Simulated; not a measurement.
# Ga2O3: B on a O site, part 2 of 3

Aim: put B on a O site into a supercell of Ga2O3, relax it, and see where its spin, its levels and any extra charge sit.

DFT PBE, scalar-relativistic, plane waves, PAW. Earlier steps stand in the parts before.

### 4 The neutral defect

Contents of input.yaml:

```yaml
crystal:
  lattice:
    - [-4.997398, -2.885249, 4.48355]
    - [4.997398, -2.885249, 4.48355]
    - [0.0, 5.770499, 4.48355]
  atoms:
    - { symbol: Ga, position: [0.8441885552, 0.3592496313, 0.3712682119], spin: 0.2 }
    - { symbol: Ga, position: [0.3487224521, 0.8579149815, 0.3566342789] }
    - { symbol: Ga, position: [0.3586366272, 0.3551321576, 0.8575524998] }
    - { symbol: Ga, position: [0.8615302382, 0.8467160914, 0.8537089924] }
    - { symbol: Ga, position: [0.6563132853, 0.1278744, 0.1404328928], spin: 0.2 }
    - { symbol: Ga, position: [0.1420721534, 0.6418028697, 0.1440557301] }
    - { symbol: Ga, position: [0.1517607719, 0.1428498261, 0.6414067593] }
    - { symbol: Ga, position: [0.6389916252, 0.6456302943, 0.6528994319] }
    - { symbol: Ga, position: [0.1342442968, 0.1438113879, 0.1460078674] }
    - { symbol: Ga, position: [0.6291186179, 0.6539930904, 0.1475542368], spin: 0.2 }
    - { symbol: Ga, position: [0.6448269519, 0.1373059823, 0.6519403938] }
    - { symbol: Ga, position: [0.1495686866, 0.6428450178, 0.6414489727] }
    - { symbol: Ga, position: [0.3660130047, 0.3533159599, 0.3553678021] }
    - { symbol: Ga, position: [0.8557184669, 0.8471915138, 0.3622617536] }
    - { symbol: Ga, position: [0.871124589, 0.3517791256, 0.8453620515], spin: 0.2 }
    - { symbol: Ga, position: [0.3508967983, 0.8580330081, 0.8563535226] }
    - { symbol: B, position: [0.7510651683, 0.4164994774, 0.0833501615], spin: 0.26 }
    - { symbol: O, position: [0.2512557085, 0.9069488378, 0.099228194] }
    - { symbol: O, position: [0.2493094624, 0.400069529, 0.5924001158] }
    - { symbol: O, position: [0.7503058226, 0.9009171977, 0.5986473272] }
    - { symbol: O, position: [0.8991125653, 0.0903661257, 0.2562533077], spin: 0.06 }
    - { symbol: O, position: [0.3869468529, 0.5999451666, 0.2550764972] }
    - { symbol: O, position: [0.4024209193, 0.0973601748, 0.7486740285] }
    - { symbol: O, position: [0.908055633, 0.6017455171, 0.7446389385] }
    - { symbol: O, position: [0.6012950936, 0.2430134163, 0.4086622489], spin: 0.06 }
    - { symbol: O, position: [0.0981999522, 0.7504837822, 0.4019969307] }
    - { symbol: O, position: [0.1137030943, 0.2442771459, 0.8994491535] }
    - { symbol: O, position: [0.5924376212, 0.7547705602, 0.8976909946] }
    - { symbol: O, position: [0.2502042712, 0.1036517159, 0.3955596264] }
    - { symbol: O, position: [0.7484220422, 0.6018378153, 0.4166142007] }
    - { symbol: O, position: [0.7521236522, 0.0830583678, 0.8977486299] }
    - { symbol: O, position: [0.250330387, 0.5974230688, 0.9018487693] }
    - { symbol: O, position: [0.4222510678, 0.2607851792, 0.1006161278] }
    - { symbol: O, position: [0.9062725318, 0.7540412442, 0.0997563267] }
    - { symbol: O, position: [0.9063759669, 0.2478584057, 0.6030604805] }
    - { symbol: O, position: [0.39879384, 0.7515541833, 0.596802052] }
    - { symbol: O, position: [0.079105313, 0.398583825, 0.2388408259] }
    - { symbol: O, position: [0.5941079008, 0.8961674939, 0.2516437552] }
    - { symbol: O, position: [0.5942789764, 0.3995074963, 0.7449208184] }
    - { symbol: O, position: [0.101708859, 0.9026487789, 0.747786704] }
magnetization:
  spin_polarized: true
basis:
  ecutwfc: 420
  fft_grid_basis: typed
kpoints:
  mp_grid: { grid: [3, 3, 3] }
hamiltonian:
  xc: pbe
  pseudopotentials: { kind: paw }
scf:
  occupations: { method: gaussian, width: 0.05 }
output:
  forces: true
  stress: false
  eigenvalues: true
  bader: true
  write_density: true
  volumetric_format: npy
  populations: true
```

Started as:

```
dft run input.yaml --threads 4 --pin off --max-ram 10240MiB --backend cpu --events-out ev --progress --plain --runs-dir out
```

Standard output:

```text
Warning: RAYON_NUM_THREADS=4 ignored (pool sized by the plan → 4); use --threads N
Engine: dft, aarch64-unknown-linux-gnu
Pseudopotentials: kind: paw
Pseudopotential: Ga, paw, valence charge 13, recommended cutoff 420 eV (normal), Ga.paw
Pseudopotential: B, paw, valence charge 3, recommended cutoff 420 eV (normal), B.paw
Pseudopotential: O, paw, valence charge 6, recommended cutoff 420 eV (normal), O.paw
Functional definition: PBE
  parameter kappa = 0.804
  parameter beta = 0.06672455060314922
  exchange = pbe_x(kappa = kappa, mu = beta*pi^2/3)
  correlation = pbe_c(beta = beta)
Crystal: 40 atoms, lattice volume = 387.883 Å³
Basis set: ecut = 420 eV, 7599 PW (Γ), exchange–correlation on 100×100×100 points (8 copies of the dense FFT grid, shifted against one another)
Bands: 216, of which v1, the nominal top of the filled ones, is band 175 counted from 1 (174 counted from 0)
Symmetry: 1 space group operations
Space group: P1 (ITA 1), of the structure as read, at distance tolerance 7.3e-5 Å
Magnetic group: BNS 1.1 (UNI 1), of the structure as read, at distance tolerance 7.3e-5 Å
k-points: 14 of 27 (time reversal used)
Non-local potential: Ga, projectors of the file, l = 0: 2, l = 1: 2, l = 2: 3, l = 3: 1
Non-local potential: B, projectors of the file, l = 0: 2, l = 1: 2, l = 2: 1
Non-local potential: O, projectors of the file, l = 0: 2, l = 1: 2, l = 2: 1
PAW form: soft (Blöchl's): semilocal exchange-correlation on the pseudo side does not see the compensation charge
PAW one-centre angular grid: Ga, 590 points (default); XC on 64 Gauss nodes
PAW one-centre angular grid: B, 110 points (default); XC on 64 Gauss nodes
PAW one-centre angular grid: O, 110 points (default); XC on 64 Gauss nodes
Initial density: superposition of atomic densities (chi_scale 0.1, normalization cell, long waves kept (reshape's long-wave potential 0.41 eV rms))
Starting moments: Σ|m| = 1.18 μB on 7 of 40 sites
Initial wavefunctions: pseudopotential atomic-orbital guess
Functional: x = pbe(κ = 0.804, μ = 0.2195149727645171), c = pbe(β = 0.06672455060314922)
SCF iter   1: F=—  HF=-73752.489199 eV  |F-HF|=—  |Δ(HF+E_count)|=         —  Δρ=6.10e-2 (↑5.48e-2 ↓6.10e-2)  dr2=3.64e1  dr2_m=3.53e-1  M=0.726 μB ∫|m|=0.736 μB  β_m=0.30  ethr=3.10e-3  ⟨swp⟩=5.8  Hψ=21867  notcnv=0  defer=75
preconditioner: auto → Kerker (q_TF=auto, 2.681 Å⁻¹)  [metal: Δε(μ)=0.017 eV  Ē_g=18.873 eV  σ=0.050 eV  W_gap=0.19  n_scr=134 (ndim 8)  ℏωp=35.2 eV  f_vac=0.000  D(μ)=7.16/eV (n_scr^D=32)]
spin=Collinear: Kerker preconditioning applied to the charge; magnetization (m = ρ↑ − ρ↓) channel mixes plain (no charge-response kernel on spin).
SCF iter   2: F=—  HF=-73747.222793 eV  |F-HF|=—  |Δ(HF+E_count)|=    5.27e0  Δρ=4.17e-2 (↑3.82e-2 ↓4.17e-2)  dr2=1.93e1  dr2_m=2.00e-1  M=0.918 μB ∫|m|=0.928 μB  β_m=0.30  ethr=3.10e-3  ⟨swp⟩=3.0  Hψ=11398  notcnv=0  defer=976
SCF iter   3: F=—  HF=-73741.882568 eV  |F-HF|=—  |Δ(HF+E_count)|=    5.34e0  Δρ=1.12e-2 (↑1.12e-2 ↓1.10e-2)  dr2=2.84e0  dr2_m=1.14e-1  M=0.995 μB ∫|m|=1.012 μB  β_m=0.30  ethr=3.10e-3  ⟨swp⟩=3.2  Hψ=9681  notcnv=0  defer=976
SCF iter   4: F=—  HF=-73741.392219 eV  |F-HF|=—  |Δ(HF+E_count)|=   4.90e-1  Δρ=8.57e-3 (↑8.57e-3 ↓7.60e-3)  dr2=1.27e0  dr2_m=6.08e-2  M=1.000 μB ∫|m|=1.025 μB  β_m=0.30  ethr=8.14e-4  ⟨swp⟩=3.3  Hψ=11435  notcnv=0  defer=968
SCF iter   5: F=—  HF=-73741.446472 eV  |F-HF|=—  |Δ(HF+E_count)|=   5.43e-2  Δρ=5.87e-3 (↑5.87e-3 ↓5.19e-3)  dr2=4.02e-1  dr2_m=3.34e-2  M=1.000 μB ∫|m|=1.032 μB  β_m=0.30  ethr=3.63e-4  ⟨swp⟩=3.2  Hψ=9630  notcnv=0  defer=968
SCF iter   6: F=—  HF=-73741.337166 eV  |F-HF|=—  |Δ(HF+E_count)|=   1.09e-1  Δρ=3.64e-3 (↑3.64e-3 ↓2.90e-3)  dr2=1.79e-1  dr2_m=1.87e-2  M=1.000 μB ∫|m|=1.038 μB  β_m=0.30  ethr=1.15e-4  ⟨swp⟩=2.2  Hψ=11415  notcnv=0  defer=971
SCF iter   7: F=—  HF=-73741.302542 eV  |F-HF|=—  |Δ(HF+E_count)|=   3.46e-2  Δρ=2.28e-3 (↑2.20e-3 ↓2.28e-3)  dr2=5.95e-2  dr2_m=1.05e-2  M=1.000 μB ∫|m|=1.044 μB  β_m=0.30  ethr=5.13e-5  ⟨swp⟩=2.5  Hψ=7262  notcnv=0  defer=971
Mixer restart at iter 7: flushing history
spin-set hold released at iteration 7 (site moments contracting): the magnetisation degrees of freedom join the quasi-Newton model from the next iteration; the mixer history was flushed
SCF iter   8: F=—  HF=-73741.315357 eV  |F-HF|=—  |Δ(HF+E_count)|=   1.28e-2  Δρ=1.74e-3 (↑1.66e-3 ↓1.74e-3)  dr2=4.65e-2  dr2_m=5.68e-3  M=1.000 μB ∫|m|=1.048 μB  β_m=0.65  ethr=1.71e-5  ⟨swp⟩=1.5  Hψ=5941  notcnv=0  defer=971
preconditioner: auto → Resta (q_TF=auto, 2.681 Å⁻¹)  ε∞=4.8  [insulator: Δε(μ)=0.497 eV  Ē_g=18.015 eV  σ=0.050 eV  W_gap=1.00  n_scr=134 (ndim 8)  ℏωp=35.2 eV  f_vac=0.013  D(μ)=0.00/eV (n_scr^D=0)  ε∞_Penn≈4.8]
spin=Collinear: Resta preconditioning applied to the charge; magnetization (m = ρ↑ − ρ↓) channel mixes plain (no charge-response kernel on spin).
SCF iter   9: F=—  HF=-73741.326146 eV  |F-HF|=—  |Δ(HF+E_count)|=   1.08e-2  Δρ=3.82e-4 (↑3.82e-4 ↓3.47e-4)  dr2=4.94e-3  dr2_m=7.15e-5  M=1.000 μB ∫|m|=1.065 μB  β_m=0.82  ethr=1.33e-5  ⟨swp⟩=2.9  Hψ=9616  notcnv=0  defer=971
SCF iter  10: F=—  HF=-73741.325337 eV  |F-HF|=—  |Δ(HF+E_count)|=   8.09e-4  Δρ=2.22e-4 (↑2.20e-4 ↓2.22e-4)  dr2=7.11e-4  dr2_m=9.92e-7  M=1.000 μB ∫|m|=1.065 μB  β_m=0.74  ethr=1.42e-6  ⟨swp⟩=2.3  Hψ=9660  notcnv=0  defer=971
SCF iter  11: F=—  HF=-73741.325219 eV  |F-HF|=—  |Δ(HF+E_count)|=   1.18e-4  Δρ=8.70e-5 (↑8.47e-5 ↓8.70e-5)  dr2=9.13e-5  dr2_m=6.99e-7  M=1.000 μB ∫|m|=1.065 μB  β_m=0.77  ethr=2.04e-7  ⟨swp⟩=2.0  Hψ=9929  notcnv=0  defer=971
SCF iter  12: F=—  HF=-73741.324401 eV  |F-HF|=—  |Δ(HF+E_count)|=   8.17e-4  Δρ=2.54e-5 (↑2.54e-5 ↓2.50e-5)  dr2=1.01e-5  dr2_m=6.13e-8  M=1.000 μB ∫|m|=1.064 μB  β_m=0.87  ethr=2.62e-8  ⟨swp⟩=2.0  Hψ=10393  notcnv=0  defer=971
SCF iter  13: F=—  HF=-73741.324406 eV  |F-HF|=—  |Δ(HF+E_count)|=   4.71e-6  Δρ=1.95e-5 (↑1.87e-5 ↓1.95e-5)  dr2=4.37e-6  dr2_m=8.63e-9  M=1.000 μB ∫|m|=1.064 μB  β_m=0.72  ethr=2.89e-9  ⟨swp⟩=2.0  Hψ=9963  notcnv=0  defer=971
SCF iter  14: F=—  HF=-73741.324405 eV  |F-HF|=—  |Δ(HF+E_count)|=   5.75e-7  Δρ=3.94e-6 (↑3.94e-6 ↓3.87e-6)  dr2=2.29e-7  dr2_m=3.35e-9  M=1.000 μB ∫|m|=1.064 μB  β_m=0.85  ethr=1.25e-9  ⟨swp⟩=2.0  Hψ=9873  notcnv=0  defer=971
SCF iter  15: F=—  HF=-73741.324406 eV  |F-HF|=—  |Δ(HF+E_count)|=   1.90e-7  Δρ=3.09e-6 (↑3.09e-6 ↓3.09e-6)  dr2=1.16e-7  dr2_m=3.20e-10  M=1.000 μB ∫|m|=1.064 μB  β_m=0.72  ethr=2.87e-11  ⟨swp⟩=12.1  Hψ=30041  notcnv=0
SCF iter  16: F=-73741.324406 eV  HF=-73741.324406 eV  |F-HF|=1.76e-9  |Δ(HF+E_count)|=   8.75e-9  Δρ=5.74e-7 (↑5.45e-7 ↓5.74e-7)  dr2=4.22e-9  dr2_m=1.45e-10  M=1.000 μB ∫|m|=1.064 μB  ethr=2.87e-11  ⟨swp⟩=3.0  Hψ=15537  notcnv=0
SCF 1 converged in 16 iterations: F = -73741.324406 eV  dr2 = 4.22e-9
SCF converged after 16 iterations
Magnetization: 1.0000 μB (175.0000 up, 174.0000 down)
Absolute magnetization: 1.0682 μB (∫|ρ↑−ρ↓|, with the PAW one-centre terms)
Spin contamination: 0.0031 ħ² per cell (⟨S²⟩ above its minimum at these occupations)
Per-site moments (μB) at R_I (Å): [(0.015485540010928767, 0.7839258182985085), (1.5471315631641713e-6, 0.7921765354687356), (-4.5896023150705e-6, 0.7829040840186501), (-7.242724835548956e-5, 0.7811028570532038), (0.014552318177268053, 0.7835211442546254), (-4.393355577578452e-6, 0.7828496086771873), (-2.552253296419532e-6, 0.7922728879049741), (-6.598202052174495e-5, 0.7808243195222416), (0.00018291537587546554, 0.7849455108219277), (0.011837472157690862, 0.8015258990666309), (0.0018287031670872118, 0.7827753624946144), (0.0007381615288210935, 0.7870836796638001), (0.0002444644148538445, 0.7853016695953803), (0.0018954585673025244, 0.7828404231918589), (0.011226554118709523, 0.8026343456213161), (0.0007526558097658649, 0.7873686349448656), (0.26469742858278117, 0.8118334772059158), (0.0020230441086829904, 0.7923046925297527), (0.0020353124114835357, 0.7922133906453697), (0.004412776269146182, 0.7832945453208826), (0.05569084636070851, 0.7849455108219277), (0.0024963772570759674, 0.7890541544516264), (0.004943344480394303, 0.7827753624946144), (0.030041299049481923, 0.7870836796638001), (0.05533163766985613, 0.7853016695953803), (0.005011074118720963, 0.7828404231918589), (0.0019729004600233524, 0.7888886068854112), (0.030947070260848312, 0.7873686349448656), (0.001825833268489878, 0.7930620834444204), (0.007346978151682393, 0.7808243195222416), (0.006944649963483495, 0.7811028570532038), (0.00024467260165194645, 0.7959992394983606), (0.013890756867287699, 0.7991573125764402), (0.025008263552049943, 0.7828496086771873), (-0.00017643321329503564, 0.7839258182985085), (0.0009488649242045383, 0.7921765354687356), (0.015551707870604182, 0.7994189132999896), (-0.00011155742394360001, 0.7835211442546254), (0.024700106939087113, 0.7829040840186501), (0.0009101425462387209, 0.7922728879049741)]
Free energy (F): -73741.324406 eV
Harris-Foulkes:  -73741.324406 eV  (|F-HF|=1.76e-9)
Internal energy: -73741.324406 eV  (E = F + TS)
E sigma→0 (E₀):  -73741.324406 eV
Fermi energy:    11.368893 eV
--- Per-component energies (eV) ---
  E_band       = 54.642809
  E_kinetic    = 5976.969354
  E_local      = -34166.141888  (includes V_loc(G=0)·N_el)
  E_nonlocal   = 8053.645958
  E_hartree    = 15487.469285
  E_xc         = -2817.572055
  E_vxc        = -3118.106398  (∫ρ·V_xc dr)
  E_paw        = -35693.523030  (= ΣΔE_a)
  E_vpaw       = -7666.714446  (= ΣTr[D̂ρ^β])
  E_aug_tail   = 0.055912  (compensation charges beyond the density's cutoff)
  E_ewald      = -30582.227942
  E_smearing   = -0.000000  (= −TS)
  E_closure    = 0.000000  (closes the sum)
  Σ components = -73741.324406   (vs F -73741.324406, Δ=0.00e0)
--- Forces (eV/Å), atoms counted from 1 ---
  atom   1  Ga     0.00402498    -0.01095292    -0.00349797
  atom   2  Ga    -0.00748980     0.00130500     0.00375569
  atom   3  Ga    -0.00466762    -0.00636923     0.00530038
  atom   4  Ga    -0.00378540     0.00419967    -0.00108553
  atom   5  Ga     0.00880354    -0.00711978     0.00422725
  atom   6  Ga     0.00836921     0.00479900    -0.00260209
  atom   7  Ga     0.00286457     0.00255525    -0.00584388
  atom   8  Ga     0.00336114    -0.00372303    -0.00251381
  atom   9  Ga    -0.00468818     0.00004338    -0.00270391
  atom  10  Ga     0.01230515     0.00968502     0.00805503
  atom  11  Ga    -0.00202672     0.00399269     0.00472133
  atom  12  Ga     0.00373277    -0.00107488     0.00066157
  atom  13  Ga     0.00070750     0.00427864     0.00311430
  atom  14  Ga    -0.00566010     0.00368190    -0.00646310
  atom  15  Ga    -0.02333701    -0.01700801    -0.00967523
  atom  16  Ga    -0.00831642    -0.00213050     0.00090873
  atom  17  B      0.01375398     0.00011457     0.00711394
  atom  18  O      0.00703815    -0.00092375     0.00113992
  atom  19  O     -0.00454833    -0.00467705    -0.00305940
  atom  20  O     -0.00351043     0.00439353    -0.00136544
  atom  21  O      0.00095590     0.00488151    -0.00274939
  atom  22  O      0.00448464     0.00482476    -0.00667336
  atom  23  O      0.00126199     0.00414651    -0.00218872
  atom  24  O      0.00103227     0.00009777     0.00312744
  atom  25  O     -0.00433929     0.00054282     0.00428114
  atom  26  O      0.00155720     0.00060770     0.00241721
  atom  27  O     -0.00447387    -0.00163140     0.00487771
  atom  28  O      0.00180501    -0.00162292    -0.00209332
  atom  29  O      0.00123532     0.00243619     0.00256713
  atom  30  O      0.00552411    -0.00064759     0.00139215
  atom  31  O     -0.00297892    -0.00616301    -0.00486882
  atom  32  O      0.00220457    -0.00247564     0.00086162
  atom  33  O      0.00049429     0.00806967     0.00192458
  atom  34  O      0.00681624    -0.00212907    -0.00197436
  atom  35  O      0.00185293     0.00243687     0.00642510
  atom  36  O     -0.00205660    -0.00090598     0.00086236
  atom  37  O     -0.00285955     0.00547650    -0.00702528
  atom  38  O     -0.00616285    -0.00048786    -0.00881537
  atom  39  O     -0.00461747    -0.00214512     0.00679550
  atom  40  O      0.00133671    -0.00038836     0.00066818
  max |Σ_I F_I| component: 7.14e-6 eV/Å
--- Band table (eV; the first three rows and the last of 28) ---
[... 4 lines left out ...]
--- Löwdin populations: 40 sites ---
  site symbol       q [e]    m [muB]
     0     Ga     12.0221     0.0352
     1     Ga     11.9728     0.0000
     2     Ga     11.9789     0.0000
     3     Ga     11.9781    -0.0017
     4     Ga     12.0202     0.0331
     5     Ga     11.9789     0.0000
     6     Ga     11.9729     0.0000
     7     Ga     11.9779    -0.0017
     8     Ga     11.9700    -0.0003
     9     Ga     12.1263     0.0167
    10     Ga     11.9763     0.0033
    11     Ga     11.9809     0.0013
    12     Ga     11.9703    -0.0001
    13     Ga     11.9763     0.0034
    14     Ga     12.1271     0.0152
    15     Ga     11.9809     0.0013
    16      B      3.3405     0.5445
    17      O      6.6420     0.0023
    18      O      6.6420     0.0023
    19      O      6.6424     0.0051
    20      O      6.6295     0.0647
    21      O      6.6326     0.0029
    22      O      6.6401     0.0054
    23      O      6.6356     0.0344
    24      O      6.6296     0.0643
    25      O      6.6401     0.0055
    26      O      6.6327     0.0023
    27      O      6.6354     0.0355
    28      O      6.6313     0.0024
    29      O      6.6436     0.0088
    30      O      6.6434     0.0083
    31      O      6.6417     0.0004
    32      O      6.6212     0.0165
    33      O      6.6386     0.0288
    34      O      6.6249     0.0001
    35      O      6.6403     0.0012
    36      O      6.6209     0.0184
    37      O      6.6251     0.0001
    38      O      6.6391     0.0284
    39      O      6.6403     0.0011
  spilling = 0.002972 (of n_electrons = 349.000000)
--- Bader charges: 40 sites ---
  site symbol  charge [e]  shift [e]    m [muB]
     0     Ga      1.7866     0.0100     0.0498
     1     Ga      1.9167     0.0121     0.0000
     2     Ga      1.9091     0.0117     0.0002
     3     Ga      1.9129     0.0121    -0.0004
     4     Ga      1.7904     0.0102     0.0473
     5     Ga      1.9089     0.0117     0.0002
     6     Ga      1.9166     0.0121     0.0000
     7     Ga      1.9131     0.0120    -0.0004
     8     Ga      1.9034     0.0112     0.0006
     9     Ga      1.5855     0.0095     0.0334
    10     Ga      1.9169     0.0123     0.0040
    11     Ga      1.9103     0.0119     0.0016
    12     Ga      1.9038     0.0112     0.0008
    13     Ga      1.9167     0.0123     0.0042
    14     Ga      1.5851     0.0095     0.0316
    15     Ga      1.9103     0.0119     0.0016
    16      B     -0.5176     0.0042     0.4907
    17      O     -1.2750     0.0075     0.0024
    18      O     -1.2749     0.0075     0.0024
    19      O     -1.2747     0.0081     0.0050
    20      O     -1.2560     0.0076     0.0640
    21      O     -1.2691     0.0079     0.0028
    22      O     -1.2775     0.0083     0.0057
    23      O     -1.2696     0.0076     0.0344
    24      O     -1.2562     0.0076     0.0635
    25      O     -1.2774     0.0083     0.0058
    26      O     -1.2691     0.0079     0.0022
    27      O     -1.2695     0.0076     0.0355
    28      O     -1.2693     0.0081     0.0022
    29      O     -1.2695     0.0079     0.0083
    30      O     -1.2695     0.0078     0.0079
    31      O     -1.2779     0.0075     0.0002
    32      O     -1.2429     0.0065     0.0161
    33      O     -1.2653     0.0072     0.0286
    34      O     -1.2714     0.0084    -0.0002
    35      O     -1.2767     0.0079     0.0011
    36      O     -1.2427     0.0065     0.0179
    37      O     -1.2716     0.0085    -0.0001
    38      O     -1.2662     0.0072     0.0283
    39      O     -1.2767     0.0079     0.0011
  estimated error of the sums over rays = 4.7e-4 e
```

It took 9.5 min on 4 threads of Arm Neoverse N1, shared host; peak memory 2.8 GiB.

Spin density, up less down.

Spin density, up less down in a lattice plane of the grid's cell (edges 7.31 and 7.31 Å, at 0.399 of the third edge), which holds B and O.

Values in 10⁻³ e/Å³, 12 rows by 12 columns:
```
  0.66  -0.01   0.02   0.01   0  -0.09  -0.23  -0.40   6.52  31.82  21.85   6.91
 -0.24  -0.01   0.01  -0.02   0  -0.18  -0.37  13.53   1.81   3.44   4.59   4.38
 -0.21   0   0.02   0.01   0.01   0.53   3.50  37.59  18.82  -0.59   0.74  -0.18
  0.03   0   0.13   0.60   0.19   0.55   5.07  18.17   0.56  -0.03  -0.01  -0.01
 -0.02   0.08   1.26   3.42   1.38  -0.04   0.83   0.90   0.12   0  -0.02  -0.01
 -0.03   0.01   0.21   0.17   0.02  -0.10   0.02  -0.21  -0.33  -0.21   0.09   0.06
 -0.11  -0.02  -0.01   0.14   0.13  -0.14  -0.43  -0.17  -0.76   1.21   3.99  -0.17
  1.24   0.20   0.58   0.80   0.29   0  -0.52  -0.68   1.33  11.08   5.69   4.36
 14.85  18.92   8.55   1.66   0.20  -0.09  -0.19   1.42  22.46  65.28  41.25   4.40
  1.23   0.08   3.21   1.03   0.19  -0.10  -0.35   2.49  56.65 203.42  72.71   5.16
 -0.17  -0.06   0.18   0.42   0.40  -0.20   0.03  -1.03  12.54  72.83  14.65  -1.42
  0.27   0.01  -0.01   0.15   0.29  -0.06   0.18   1.21  18.05  87.73  38.91   4.25
```
Columns run along the first of these edges and rows up along the second, over one cell in 12 and 12 even steps from the bottom left corner. Atoms in the plane (fractional): B at (0.75, 0.08), O at (0.25, 0.59), O at (0.08, 0.24), O at (0.59, 0.74).

**What does the spin density show?**

- The supercell carries 1.0 μB.
- The unpaired spin is localised: over 95 % lies on the atoms within 3.2 Å of the site, which are 40 % of all atoms; mostly on the B atom at the site (50 %) and two O atoms 2.7 Å from the site (15 % together).

Density of the defect cell less that of the perfect one in a lattice plane of the grid's cell (edges 7.31 and 7.31 Å, at 0.399 of the third edge), which holds B and O.

Ten even steps from ' ' (-6.54 e/Å³) to '@' (6.23 e/Å³):
```
++++++++++++++++++++++++++++++++++++++++++++++++
++++++++++++++++++++++++++++++++++++++==::==++++
++++++++++++++====++++++++++++==++++==--  ++**++
++++++++++++++++====++++++++======++++====****++
++++++++++++++++++++++++++++++====++++++++++++++
++++++++++++==++++++++++++++++++++++++++++++++++
++++++++++======++++++++++++++++++++++++++++++++
++++++++++++++++++++++++++++++++++++++++++++++++
++++++++++++++++++++++++++++++++++++++++++++++++
++++++++++++++++++++++++++++++++++++++++++++++++
++++++++++++++++++++++++++++++++++++++++++++++++
++++++++++++++====++++++++++++++++++++##@@**++++
++++======++====::++**++++++++++++++++****::==++
++++==--==========++++++++++++++++++++++==--==++
++**++--====++++++++++++++++++++++++++++====++++
++****======++++++++++++++++++++++========++++++
++++++++++++++++++++++++++++++++==--::--==++++++
++++++++++++++++++++++++++++++==--..  ..--==++++
++++++++++++++++++++++++++++++++==--::::==++++++
++++++++++++++++++++++++++++++++++====++++++++++
```
Columns run along the first of these edges and rows up along the second, over one cell in 24 and 20 even steps from the bottom left corner. Atoms in the plane (fractional): B at (0.75, 0.08), O at (0.25, 0.59), O at (0.08, 0.24), O at (0.59, 0.74).

[end of part 2 of 3]
